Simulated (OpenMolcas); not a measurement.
# Mn³⁺: CASSCF and CASPT2 terms and fine-structure levels

Which level of Mn³⁺ lies lowest, and where do the others fall? The reference wave functions come first, then spin-orbit coupling, then second-order correlation under several settings.

The numbers are computed with OpenMolcas 26.06 (state-averaged CASSCF and CASPT2, spin-orbit coupling by RASSI with atomic mean-field integrals), except any that are marked as measured or tabulated.

2 further runs of the same task are left out: 2 that didn't finish.

**1. Starting point**

```
Species                           : Mn³⁺ (manganese, Z = 25, 22 electrons)
Basis                             : ANO-RCC-VTZP [6s5p3d2f1g], 59 functions
Scalar Hamiltonian                : DKH4, point nucleus
Inactive shells                   : 1s 2s 2p 3s 3p
Active space                      : 4 electrons in 5 orbitals (3d)
Some configurations of this space : 3d⁴
Orbitals                          : optimised for each spin and parity, averaged over all roots
```

Outer shells as boxes (Hund's rule):

3d4
```
3d [↑ ][↑ ][↑ ][↑ ][  ]
```

Each step is its own input file, run in one work folder so that later steps find the files of earlier ones. Labels, J, g values, rates, χT and fits are worked out afterwards by a script from the matrices that RASSI stores.

**2. Basis and integrals**

Input file a.inp:

```
&GATEWAY
Coord
1

Mn 0.0 0.0 0.0
Basis=ANO-RCC-VTZP
Group=XYZ
NoMove
AngMom=0.0 0.0 0.0
AMFI
&SEWARD
Relativistic=R04O02
```

On the command line:

```sh
$ OMP_NUM_THREADS=1 MOLCAS_MEM=2252 MOLCAS_PROJECT=a pymolcas a.inp > a.log
```

Standard output:

```text
Basis set label: MN.ANO-RCC...6S5P3D2F1G.

      Electronic valence basis set:
      ------------------
      Associated Effective Charge  25.000000 au
      Associated Actual Charge     25.000000 au
      Nuclear Model: Point charge

      Shell  nPrim  nBasis  Cartesian Spherical Contaminant
         s      21       6        X
         p      15       5        X
         d      10       3                 X
         f       6       2                 X
         g       4       1                 X
Relativistic=R04O02
                  Relativistic Douglas-Kroll-Hess integrals:
                    - DKH order of Hamiltonian: 4
                    - DKH order of Properties : 2
```

**3. A faulty input for the next step**

Input file a.inp:

```
&RASSCF
FileOrb=start.orb
Symmetry=1
Spin=5
nActEl=5 0 0
Inactive=3 6
Ras2=5 0
CIRoot=5 5 1
SDav=5
CIMx=300
Iter=85 100
PrWF=0.3
OrbListing=Nothing
MaxOrb=0
Atom
>>> COPY $Project.JobIph JOB001
```

The end of its output:

```text
--- RASSCF ---

 Nr of active orbitals     NAC=   5
 Spin degeneracy         ISPIN=   5
 There can be no such wave function.
 ************************************************
--- Stop Module: rasscf at  /rc=_RC_INPUT_ERROR_ ---
.####################.
.# User input error #.
.####################.
```

Diagnosis: nActEl holds one electron too many for this ion, which clashes with the multiplicity. The mended input follows.

**4. Reference wave functions, quintets of even parity, 5 roots**

Input file a.inp:

```
&RASSCF
FileOrb=start.orb
Symmetry=1
Spin=5
nActEl=4 0 0
Inactive=3 6
Ras2=5 0
CIRoot=5 5 1
SDav=5
CIMx=300
Iter=120 100
PrWF=0.3
OrbListing=Nothing
MaxOrb=0
Atom
>>> COPY $Project.JobIph JOB001
```

On the command line:

```sh
$ OMP_NUM_THREADS=1 MOLCAS_MEM=2252 MOLCAS_PROJECT=a pymolcas a.inp > a.log
```

start.orb holds the contracted functions of the basis, ordered by shell, or the orbitals of the step before.

Standard output, cut to the lines that bear on the results:

```text
[...]
      Number of active orbitals                  5
[...]
      Spin quantum number                      2.0
[...]
      Active orbitals                            5   0
[...]
      Number of CSFs                             5
      Number of root(s) required                 5
[...]
      Convergence after  8 iterations
[...]
      Natural orbitals and occupation numbers for root  1
      sym 1:   1.000000   0.000000   1.000000   1.000000   1.000000
      Natural orbitals and occupation numbers for root  2
      sym 1:   1.000000   1.000000   1.000000   1.000000   0.000000
      Natural orbitals and occupation numbers for root  3
      sym 1:   1.000000   1.000000   0.000000   1.000000   1.000000
::    RASSCF root number  1 Total energy:  -1155.43796580
::    RASSCF root number  2 Total energy:  -1155.43796580
::    RASSCF root number  3 Total energy:  -1155.43796580
::    RASSCF root number  4 Total energy:  -1155.43796580
::    RASSCF root number  5 Total energy:  -1155.43796580
```

**5. Reference wave functions, triplets of even parity, 45 roots**

Input file a.inp:

```
&RASSCF
FileOrb=start.orb
Symmetry=1
Spin=3
nActEl=4 0 0
Inactive=3 6
Ras2=5 0
CIRoot=45 45 1
SDav=45
CIMx=300
Iter=120 100
PrWF=0.3
OrbListing=Nothing
MaxOrb=0
Atom
>>> COPY $Project.JobIph JOB002
```

Standard output, cut to the lines that bear on the results:

```text
[...]
      Number of active orbitals                  5
[...]
      Spin quantum number                      1.0
[...]
      Active orbitals                            5   0
[...]
      Number of CSFs                            45
      Number of root(s) required                45
[...]
      Convergence after  7 iterations
[...]
      Natural orbitals and occupation numbers for root  1
      sym 1:   1.064237   0.859350   0.690494   0.423263   0.962655
      Natural orbitals and occupation numbers for root  2
      sym 1:   1.090194   0.805587   0.976249   0.655657   0.472314
      Natural orbitals and occupation numbers for root  3
      sym 1:   0.517862   0.955654   0.537670   1.061517   0.927297
::    RASSCF root number  1 Total energy:  -1155.33166487
::    RASSCF root number  2 Total energy:  -1155.33166487
::    RASSCF root number  3 Total energy:  -1155.33166487
[...]
::    RASSCF root number 27 Total energy:  -1155.30386971
::    RASSCF root number 28 Total energy:  -1155.30386971
::    RASSCF root number 29 Total energy:  -1155.30386971
::    RASSCF root number 30 Total energy:  -1155.30386971
```

**6. Reference wave functions, singlets of even parity, 50 roots**

Input file a.inp:

```
&RASSCF
FileOrb=start.orb
Symmetry=1
Spin=1
nActEl=4 0 0
Inactive=3 6
Ras2=5 0
CIRoot=50 50 1
SDav=50
CIMx=300
Iter=120 100
PrWF=0.3
OrbListing=Nothing
MaxOrb=0
Atom
>>> COPY $Project.JobIph JOB003
```

Standard output, cut to the lines that bear on the results:

```text
[...]
      Number of active orbitals                  5
[...]
      Spin quantum number                      0.0
[...]
      Active orbitals                            5   0
[...]
      Number of CSFs                            50
      Number of root(s) required                50
[...]
      Convergence after  7 iterations
[...]
      Natural orbitals and occupation numbers for root  1
      sym 1:   0.821219   1.136162   0.624911   1.072635   0.345074
      Natural orbitals and occupation numbers for root  2
      sym 1:   0.999497   0.247519   1.044847   0.945428   0.762710
      Natural orbitals and occupation numbers for root  3
      sym 1:   0.323197   1.044615   0.766341   1.149458   0.716388
::    RASSCF root number  1 Total energy:  -1155.27878275
::    RASSCF root number  2 Total energy:  -1155.27878275
::    RASSCF root number  3 Total energy:  -1155.27878275
[...]
::    RASSCF root number 27 Total energy:  -1155.22884822
::    RASSCF root number 28 Total energy:  -1155.22884822
::    RASSCF root number 29 Total energy:  -1155.19593236
::    RASSCF root number 30 Total energy:  -1155.19593236
```

**7. RASSI: spin-orbit coupling between the states**

Input file a.inp:

```
&RASSI
NrOfJobIphs=3 5 30 22
1 2 3 4 5
1 2 3 4 5 6 7 8 9 10 11 12 13 14 15 16 17 18 19 20 21 22 23 24 25 26 27
28 29 30
1 2 3 4 5 6 7 8 9 10 11 12 13 14 15 16 17 18 19 20 21 22
IphNames
JOB001
JOB002
JOB003
EJob
SpinOrbit
DIPRint=1.0
SOCoupling=1000.0
Subsets=2
MEES
Property=10
'ANGMOM' 1 'ANGMOM' 2 'ANGMOM' 3 'MLTPL  1' 1 'MLTPL  1' 2 'MLTPL  1' 3
'AMFI' 1 'AMFI' 2 'AMFI' 3 'MLTPL  2' 6
SOProperty=3
'ANGMOM' 1 'ANGMOM' 2 'ANGMOM' 3
```

On the command line:

```sh
$ OMP_NUM_THREADS=1 MOLCAS_MEM=2252 MOLCAS_PROJECT=a pymolcas a.inp > a.log
```

Standard output:

```text
SPIN-FREE ENERGIES:
  (Shifted by EMIN (a.u.) =      -1155.4379657966)

 SF State       Relative EMIN(au)   Rel lowest level(eV)    D:o, cm**(-1)      L_eff

     1             0.0000000000        0.0000000000              0.0000         2.0
     2             0.0000000000        0.0000000000              0.0000         2.0
     3             0.0000000000        0.0000000000              0.0000         2.0
     4             0.0000000000        0.0000000000              0.0000         2.0
     5             0.0000000000        0.0000000000              0.0000         2.0
     6             0.1063009240        2.8925955009          23330.3561         5.0
     7             0.1063009240        2.8925955009          23330.3561         5.0
     8             0.1063009240        2.8925955009          23330.3561         5.0
     9             0.1063009240        2.8925955009          23330.3561         5.0
    10             0.1063009240        2.8925955009          23330.3561         5.0
    11             0.1063009240        2.8925955009          23330.3561         5.0
    12             0.1063009240        2.8925955009          23330.3561         5.0
    13             0.1063009240        2.8925955009          23330.3561         5.0
    14             0.1063009240        2.8925955009          23330.3561         5.0
    15             0.1063009240        2.8925955009          23330.3561         5.0
    16             0.1063009240        2.8925955009          23330.3561         5.0
    17             0.1185524346        3.2259760879          26019.2519         1.0
    18             0.1185524346        3.2259760879          26019.2519         1.0
    19             0.1185524346        3.2259760879          26019.2519         1.0
    20             0.1220614109        3.3214601990          26789.3832         3.0
    21             0.1220614109        3.3214601990          26789.3832         3.0
    22             0.1220614109        3.3214601990          26789.3832         3.0
    23             0.1220614109        3.3214601990          26789.3832         3.0
    24             0.1220614109        3.3214601990          26789.3832         3.0
    25             0.1220614109        3.3214601990          26789.3832         3.0
    26             0.1220614109        3.3214601990          26789.3832         3.0
    27             0.1340960834        3.6489403185          29430.6885         4.0
    28             0.1340960834        3.6489403185          29430.6885         4.0
    29             0.1340960834        3.6489403185          29430.6885         4.0
    30             0.1340960834        3.6489403185          29430.6885         4.0
    31             0.1340960834        3.6489403185          29430.6885         4.0
    32             0.1340960834        3.6489403185          29430.6885         4.0
    33             0.1340960834        3.6489403185          29430.6885         4.0
    34             0.1340960834        3.6489403185          29430.6885         4.0
    35             0.1340960834        3.6489403185          29430.6885         4.0
    36             0.1591830423        4.3315912481          34936.6395         6.0
    37             0.1591830423        4.3315912481          34936.6395         6.0
    38             0.1591830423        4.3315912481          34936.6395         6.0
    39             0.1591830423        4.3315912481          34936.6395         6.0
    40             0.1591830423        4.3315912481          34936.6395         6.0
Eigenvalues of complex Hamiltonian:
   -----------------------------------
  (Shifted by EMIN (a.u.) =      -1155.4379657966)

 SO State       Relative EMIN(au)   Rel lowest level(eV)    D:o, cm**(-1)     J-value

     1            -0.0027048159        0.0000000000              0.0000         0.0
     2            -0.0022416056        0.0126045957            101.6629         0.6
     3            -0.0022416056        0.0126045957            101.6629         0.7
     4            -0.0022416056        0.0126045957            101.6629         0.9
     5            -0.0013365014        0.0372337353            300.3103         1.4
     6            -0.0013365014        0.0372337353            300.3103         1.6
     7            -0.0013365014        0.0372337353            300.3103         1.5
     8            -0.0013365014        0.0372337353            300.3103         1.6
     9            -0.0013365014        0.0372337353            300.3103         1.7
    10            -0.0000286536        0.0728220871            587.3497         1.8
    11            -0.0000286536        0.0728220871            587.3497         1.4
    12            -0.0000286536        0.0728220871            587.3497         2.6
    13            -0.0000286536        0.0728220871            587.3497         2.9
    14            -0.0000286536        0.0728220871            587.3497         2.5
    15            -0.0000286536        0.0728220871            587.3497         2.4
    16            -0.0000286536        0.0728220871            587.3497         2.7
    17             0.0016305561        0.1179714824            951.5042         1.6
    18             0.0016305561        0.1179714824            951.5042         3.6
    19             0.0016305561        0.1179714824            951.5042         3.9
    20             0.0016305561        0.1179714824            951.5042         3.2
    21             0.0016305561        0.1179714824            951.5042         3.6
    22             0.0016305561        0.1179714824            951.5042         3.6
    23             0.0016305561        0.1179714824            951.5042         3.8
    24             0.0016305561        0.1179714824            951.5042         2.9
    25             0.0016305561        0.1179714824            951.5042         1.6
    26             0.1050498453        2.9321537051          23649.4145         3.0
    27             0.1050498453        2.9321537051          23649.4145         2.8
    28             0.1050498453        2.9321537051          23649.4145         3.5
    29             0.1050498453        2.9321537051          23649.4145         3.4
    30             0.1050498453        2.9321537051          23649.4145         2.9
    31             0.1050498453        2.9321537051          23649.4145         3.3
    32             0.1050498453        2.9321537051          23649.4145         3.2
    33             0.1050498453        2.9321537051          23649.4145         3.5
    34             0.1050498453        2.9321537051          23649.4145         3.0
    35             0.1059923795        2.9578013685          23856.2769         3.6
    36             0.1059923795        2.9578013685          23856.2769         3.4
    37             0.1059923795        2.9578013685          23856.2769         4.5
    38             0.1059923795        2.9578013685          23856.2769         3.8
    39             0.1059923795        2.9578013685          23856.2769         3.8
    40             0.1059923795        2.9578013685          23856.2769         4.2
    41             0.1059923795        2.9578013685          23856.2769         4.4
Weights of the five most important spin-orbit-free states for each spin-orbit state.

 SO State  Total energy (au)           Spin-free states, spin, and weights
 -------------------------------------------------------------------------------------------------------
    1        -0.002705       3 2.0  0.1998    1 2.0  0.1998    4 2.0  0.1998    5 2.0  0.1998    2 2.0  0.1998
    2        -0.002242       5 2.0  0.3201    4 2.0  0.2531    3 2.0  0.2334    2 2.0  0.1142    1 2.0  0.0784
    3        -0.002242       1 2.0  0.2808    3 2.0  0.2590    4 2.0  0.1781    5 2.0  0.1628    2 2.0  0.1185
    4        -0.002242       2 2.0  0.3668    1 2.0  0.2403    4 2.0  0.1683    5 2.0  0.1166    3 2.0  0.1071
    5        -0.001337       4 2.0  0.2359    3 2.0  0.2263    5 2.0  0.2093    1 2.0  0.1805    2 2.0  0.1477
    6        -0.001337       5 2.0  0.2502    2 2.0  0.2174    1 2.0  0.2049    3 2.0  0.2044    4 2.0  0.1228
    7        -0.001337       5 2.0  0.2579    3 2.0  0.2175    4 2.0  0.1979    2 2.0  0.1694    1 2.0  0.1568
    8        -0.001337       4 2.0  0.2524    1 2.0  0.2363    2 2.0  0.2176    5 2.0  0.2157    3 2.0  0.0777
    9        -0.001337       3 2.0  0.2737    2 2.0  0.2476    1 2.0  0.2211    4 2.0  0.1907    5 2.0  0.0666
   10        -0.000029       5 2.0  0.3499    2 2.0  0.2230    4 2.0  0.1781    3 2.0  0.1323    1 2.0  0.1164
   11        -0.000029       2 2.0  0.2349    5 2.0  0.2123    3 2.0  0.1849    1 2.0  0.1840    4 2.0  0.1837
   12        -0.000029       4 2.0  0.2681    3 2.0  0.2624    5 2.0  0.2279    1 2.0  0.1492    2 2.0  0.0921
```

These steps: 19 s of run time, 1 thread of Intel Xeon Platinum 8488C (Sapphire Rapids), shared host.

Spin-free terms, from the roots grouped by L:

| configuration | term | E (eV) |
| --- | --- | --- |
| 3d⁴ | ⁵D | 0.0000 |
| 3d⁴ | ³H | 2.8926 |
| 3d⁴ | ³P | 3.2260 |
| 3d⁴ | ³F | 3.3215 |
| 3d⁴ | ³G | 3.6489 |

Fine-structure levels, from the RASSI matrices grouped by J:

| Configuration | Term | J | E (eV) | g | Leading % | Second |
| --- | --- | --- | --- | --- | --- | --- |
| 3d⁴ | ⁵D | 0 | 0.0000 |  | 100 |  |
| 3d⁴ | ⁵D | 1 | 0.0126 | 1.501 | 100 |  |
| 3d⁴ | ⁵D | 2 | 0.0372 | 1.501 | 100 |  |
| 3d⁴ | ⁵D | 3 | 0.0728 | 1.501 | 100 |  |
| 3d⁴ | ⁵D | 4 | 0.1180 | 1.501 | 100 |  |
| 3d⁴ | ³H | 4 | 2.9322 | 0.801 | 99 |  |
| 3d⁴ | ³H | 5 | 2.9578 | 1.034 | 100 |  |
| 3d⁴ | ³H | 6 | 2.9869 | 1.167 | 100 |  |
| 3d⁴ | ³P | 0 | 3.1673 |  | 100 |  |
| 3d⁴ | ³P | 1 | 3.2343 | 1.501 | 100 |  |
| 3d⁴ | ³P | 2 | 3.3686 | 1.498 | 100 |  |
| 3d⁴ | ³F | 2 | 3.3761 | 0.669 | 100 |  |
| 3d⁴ | ³F | 3 | 3.3821 | 1.074 | 97 | 3 ³G |
| 3d⁴ | ³F | 4 | 3.3963 | 1.243 | 96 | 3 ³G |
| 3d⁴ | ³G | 3 | 3.6971 | 0.759 | 97 | 3 ³F |
| 3d⁴ | ³G | 4 | 3.7283 | 1.055 | 96 | 3 ³F |
| 3d⁴ | ³G | 5 | 3.7538 | 1.200 | 100 |  |

The table of levels holds 17 of 19 computed; the rest, higher up, is left out.

Orbitals of the lowest block:

| shell | space | energy (hartree) | mean occupation | ⟨r²⟩ (bohr²) |
| --- | --- | --- | --- | --- |
| 1s | inactive | -243.8677 | 2.000 | 0.00497 |
| 2s | inactive | -30.9240 | 2.000 | 0.0910 |
| 2p | inactive | -26.2793 | 6.000 | 0.0745 |
| 3s | inactive | -5.2238 | 2.000 | 0.820 |
| 3p | inactive | -3.8197 | 6.000 | 0.933 |
| 3d | RAS2 |  | 4.000 | 1.32 |

The strongest lines between these levels (CASSCF energies, vacuum wavelengths; moments from the reference wave functions; branching within the model space):

| upper | lower | type | λ (nm) | A (s-1) | branching % |
| --- | --- | --- | --- | --- | --- |
| 3d⁴ ³G₄ | 3d⁴ ⁵D₄ | M1 | 343.4 | 1.29e-02 | 22.4 |
| 3d⁴ ³F₂ | 3d⁴ ⁵D₁ | M1 | 368.6 | 5.69e-02 | 32.6 |
| 3d⁴ ³P₂ | 3d⁴ ⁵D₁ | M1 | 369.4 | 2.27e-02 | 4.7 |
| 3d⁴ ³F₃ | 3d⁴ ⁵D₂ | M1 | 370.7 | 9.38e-02 | 24.7 |
| 3d⁴ ³F₂ | 3d⁴ ⁵D₂ | M1 | 371.3 | 1.02e-01 | 58.4 |
| 3d⁴ ³F₄ | 3d⁴ ⁵D₃ | M1 | 373.1 | 9.27e-02 | 17.3 |
| 3d⁴ ³F₃ | 3d⁴ ⁵D₃ | M1 | 374.7 | 2.47e-01 | 65.0 |
| 3d⁴ ³P₂ | 3d⁴ ⁵D₃ | M1 | 376.2 | 4.38e-01 | 91.5 |
| 3d⁴ ³F₄ | 3d⁴ ⁵D₄ | M1 | 378.2 | 4.39e-01 | 82.0 |
| 3d⁴ ³F₃ | 3d⁴ ⁵D₄ | M1 | 379.8 | 3.85e-02 | 10.1 |
| 3d⁴ ³P₁ | 3d⁴ ⁵D₀ | M1 | 383.3 | 7.98e-02 | 11.7 |
| 3d⁴ ³P₁ | 3d⁴ ⁵D₂ | M1 | 387.8 | 6.00e-01 | 87.8 |
| 3d⁴ ³P₀ | 3d⁴ ⁵D₁ | M1 | 393 | 7.67e-01 | 99.9 |
| 3d⁴ ³G₄ | 3d⁴ ³H₄ | M1 | 1557 | 2.78e-02 | 48.4 |
| 3d⁴ ³G₅ | 3d⁴ ³H₅ | M1 | 1558 | 2.85e-02 | 37.0 |
| 3d⁴ ³G₅ | 3d⁴ ³H₆ | M1 | 1617 | 3.02e-02 | 39.3 |
| 3d⁴ ³G₃ | 3d⁴ ³H₄ | M1 | 1621 | 2.86e-02 | 41.4 |
| 3d⁴ ³G₅ | 3d⁴ ³F₄ | M1 | 3468 | 1.63e-02 | 21.1 |
| 3d⁴ ³G₄ | 3d⁴ ³F₄ | M1 | 3735 | 1.24e-02 | 21.6 |
| 3d⁴ ³G₃ | 3d⁴ ³F₂ | M1 | 3862 | 1.27e-02 | 18.4 |
| 3d⁴ ³G₃ | 3d⁴ ³F₃ | M1 | 3936 | 1.64e-02 | 23.7 |
| 3d⁴ ³P₂ | 3d⁴ ³P₁ | M1 | 9228 | 1.72e-02 | 3.6 |

(Part 1 of 2 ends here.)
